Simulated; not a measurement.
**MnCo under changes of volume**

One of the cells (11.618 Å³/atom); the others are scaled copies at fixed shape and fractional positions:

```
Co Mn
1.0
     2.85360    0.00000    0.00000
     0.00000    2.85360    0.00000
     0.00000    0.00000    2.85360
Co Mn
1 1
Cartesian
  1.4268 1.4268 1.4268
  0.0000 0.0000 0.0000
```

The cell comes from a database or a generator and needn't be the stable form of this composition.

```yaml
Program: an electronic-structure code
Functional: PBE
Potentials_or_basis: all-electron LAPW, scalar-relativistic
Cutoff: 334 eV (chosen from the basis error)
Basis_error_allowed: 0.0005 eV/atom
k_mesh: 9 × 9 × 9
Occupations: fermi-dirac, width 0.05 eV
Spin: collinear spin, ferromagnetic start
Starting_moments: "[2.0, 4.0] μB"
```

| volume (Å³/atom) | energy over the lowest point (meV/atom) | pressure (GPa) | moment (μB per cell) |
| --- | --- | --- | --- |
| 10.921 | 28.40 | 13.8 | 3.97 |
| 11.154 | 12.03 | 8.7 | 4.00 |
| 11.386 | 2.73 | 4.1 | 4.02 |
| 11.618 | 0.00 | -0.2 | 4.03 |
| 11.851 | 3.07 | -3.9 | 4.04 |
| 12.083 | 11.17 | -7.2 | 4.06 |
| 12.316 | ? | ? | ? |

Question: What does the run at 12.316 Å³/atom give?

Answer: Energy over the lowest point 23.78 meV/atom; pressure -10.1 GPa; moment 4.07 μB per cell.

Worked out: A Birch-Murnaghan fit of order 3 (a polynomial in V^(-2/3)) to the other rows has its minimum at 11.61 Å³/atom with B0 = V·E''(V) = 199 GPa and B' = 4.5. It gives 24.04 meV/atom at 12.316 Å³/atom, against the run's 23.78, and -dE/dV = -10.3 GPa, against -10.1. A parabola through the other rows of the moment, of slope 0.0229 μB per Å³/atom there, extrapolates to 4.06 μB, against the run's 4.07.

Energies are extrapolated to zero smearing.

Timing: 6 timed runs behind this (PBE single point; inputs of 2 atoms) took 17 to 18 s of wall time each (median 18 s), on 2 threads of Arm Neoverse V1. Launch command: `dft run input.yaml --threads 2 --pin off --max-ram 6144MiB --backend cpu --events-out ev --progress --plain --runs-dir out`. The hosts were shared, so the times are rough. The program was a development build.
